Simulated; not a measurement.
# ZnCu2SiTe4: the cell at several levels of theory

Aim: relax ZnCu2SiTe4 (database structure) with PBE and r2SCAN and see how far the functionals disagree on the cell.

Program: an electronic-structure code. PAW datasets, plane waves, zero pressure. No spin polarisation and no zero-point or thermal motion.

## 1. The structure to begin with

Space group I-42m (No. 121), tetragonal; a = 5.977 Å, c = 11.893 Å in the conventional setting, 26.55 Å³ an atom. Near Zn stand 4 Te at 2.67 Å; near Si stand 4 Te at 2.56 Å; near Cu stand 4 Te at 2.55 Å; near Te stand 2 Cu at 2.55 Å and 1 Si at 2.56 Å and 1 Zn at 2.67 Å.

As a file:

```cif
data_structure
_symmetry_space_group_name_H-M 'P 1'
_symmetry_Int_Tables_number 1
_cell_length_a 7.2954
_cell_length_b 7.2954
_cell_length_c 7.2954
_cell_angle_alpha 131.634
_cell_angle_beta 131.634
_cell_angle_gamma 70.807
_cell_volume 212.44
loop_
_atom_site_label
_atom_site_type_symbol
_atom_site_fract_x
_atom_site_fract_y
_atom_site_fract_z
_atom_site_occupancy
Zn1 Zn 0.00000 0.00000 0.00000 1
Si1 Si 0.50000 0.50000 0.00000 1
Cu1 Cu 0.75000 0.25000 0.50000 1
Cu2 Cu 0.25000 0.75000 0.50000 1
Te1 Te 0.38767 0.87147 0.00000 1
Te2 Te 0.87147 0.38767 0.00000 1
Te3 Te 0.61233 0.61233 0.48380 1
Te4 Te 0.12853 0.12853 0.51620 1
```

## 2. PBE: cell and atoms

input.yaml

```yaml
crystal:
  lattice:
    - [-2.98854391, 2.98854391, 5.94641642]
    - [2.98854391, -2.98854391, 5.94641642]
    - [2.98854391, 2.98854391, -5.94641642]
  atoms:
    - { symbol: Zn, position: [0.0, 0.0, 0.0] }
    - { symbol: Si, position: [0.5, 0.5, 0.0] }
    - { symbol: Cu, position: [0.75, 0.25, 0.5] }
    - { symbol: Cu, position: [0.25, 0.75, 0.5] }
    - { symbol: Te, position: [0.38767479, 0.87147452, 0.0] }
    - { symbol: Te, position: [0.87147452, 0.38767479, 0.0] }
    - { symbol: Te, position: [0.61232521, 0.61232521, 0.48379973] }
    - { symbol: Te, position: [0.12852548, 0.12852548, 0.51620027] }
kpoints:
  mp_grid: { grid: [6, 6, 6] }
hamiltonian:
  xc: pbe
scf:
  occupations: { method: fermi_dirac, width: 0.02 }
relax:
  f_tol: 0.005
  cell: {}
```

Launch:

```sh
dft run input.yaml --threads 4 --pin off --max-ram 5529MiB --backend cpu --events-out ev --progress --plain --runs-dir out
```

The log of the run, shortened:

```text
Warning: RAYON_NUM_THREADS=4 ignored (pool sized by the plan → 4); use --threads N
[...]
Pseudopotentials: kind: paw
Pseudopotential: Zn, paw, valence charge 12, recommended cutoff 420 eV (normal), Zn.paw
Pseudopotential: Si, paw, valence charge 4, recommended cutoff 420 eV (normal), Si.paw
Pseudopotential: Cu, paw, valence charge 19, recommended cutoff 420 eV (normal), Cu.paw
Pseudopotential: Te, paw, valence charge 16, recommended cutoff 420 eV (normal), Te.paw
Functional definition: PBE
[...]
Crystal: 8 atoms, lattice volume = 212.439 Å³
Basis set: ecut = 420 eV, 4151 PW (Γ), exchange–correlation on 100×100×100 points (8 copies of the dense FFT grid, shifted against one another)
Bands: 71, of which v1, the nominal top of the filled ones, is band 59 counted from 1 (58 counted from 0)
Symmetry: 8 space group operations
Space group: I-42m (ITA 121), of the structure as read, at distance tolerance 6.0e-5 Å
k-points: 30 of 216 (time reversal used)
[...]
SCF iter   1: F=—  HF=-45126.382873 eV  |F-HF|=—  |Δ(HF+E_count)|=         —  Δρ=1.18e-3  dr2=3.70e-3  ethr=1.77e-3  ⟨swp⟩=7.0  Hψ=8669  notcnv=0  defer=14
[...]
relax step   1: F+E_penalty+E_count = -45126.38424171 eV  Δ(F+E_penalty+E_count) = +0.000e0 eV  max|allowed force component| = 5.671e-2 eV/Å  Δτ_max = 0.0000 Å  P = +1.632 GPa  Ω = 212.439 Å³  (9 SCF iters, dr2 threshold 1.00e-7 eV, accepted)
[...]
  atom   3  Cu    -0.00000000     0.00000000     0.00000000
  atom   4  Cu    -0.00000000    -0.00000000     0.00000000
  atom   5  Te     0.00034863    -0.00034863    -0.00119257
  atom   6  Te    -0.00034863     0.00034863    -0.00119257
  atom   7  Te     0.00034863     0.00034863     0.00119257
  atom   8  Te    -0.00034863    -0.00034863     0.00119257
[...]
--- Stress (GPa, compression-positive) ---
        0.006089       0.000000       0.000000
        0.000000       0.006089      -0.000000
        0.000000      -0.000000       0.002248
  P = ⅓ Tr σ = 0.0048 GPa (0.048 kbar)
--- Relaxed structure (4 steps of the walk, 4 accepted, 1 SCFs on fresh bases) ---
  F+E_penalty+E_count = -45126.41682103 eV   max|allowed force component| = 1.193e-3 eV/Å   (the final SCF, on the basis selected at the relaxed cell)
  cell:  # Å, volume = 218.8908 Å³
    - [-3.021844786815078, 3.021844786815078, 5.99270797249119]
    - [3.021844786815078, -3.021844786815078, 5.99270797249119]
    - [3.021844786815078, 3.021844786815078, -5.99270797249119]
  atoms:
    - { symbol: Zn, position: [1.5977148731219573e-20, 1.8244561820034627e-20, -6.80223926644768e-21] }
    - { symbol: Si, position: [0.49999999999999994, 0.49999999999999994, -6.802239266447429e-21] }
    - { symbol: Cu, position: [0.7499999999999999, 0.25, 0.49999999999999994] }
    - { symbol: Cu, position: [0.25, 0.7499999999999999, 0.49999999999999994] }
    - { symbol: Te, position: [0.3886823683048646, 0.8713945319663536, 0.0] }
    - { symbol: Te, position: [0.8713945319663536, 0.3886823683048646, 0.0] }
    - { symbol: Te, position: [0.6113176316951352, 0.6113176316951352, 0.48271216366148906] }
    - { symbol: Te, position: [0.12860546803364623, 0.12860546803364623, 0.5172878363385108] }
```

Run time: 25 s. Hardware: 4 threads of Intel Xeon 6975P-C (Granite Rapids), shared host; peak memory 0.92 GiB.

The steps:

```tsv
step	energy change (meV/atom)	largest force (eV/Å)	pressure (GPa)	volume (Å³/atom)
1	0.0	0.0567	1.63	26.555
2	-3.4	0.0865	-0.36	27.564
3	-3.9	0.0135	-0.04	27.387
4	-3.9	0.0012	0.01	27.361
5	-4.1	0.0012	0.00	27.361
```

Step 5 solves the same cell on a plane-wave basis chosen anew, so the energy can jump there without a move.

The table lists every geometry solved, with passes on a fresh basis, whose energies don't compare exactly with the rows above.

|  | before | after | change |
| --- | --- | --- | --- |
| a (Å) | 5.977 | 6.044 | +1.11 % |
| c (Å) | 11.893 | 11.985 | +0.78 % |
| volume (Å³/atom) | 26.555 | 27.361 | +3.04 % |
| shortest distance (Å) | 2.554 | 2.577 | +0.89 % |
| space group | I-42m | I-42m | same |

(Continued in part 2 of 2.)
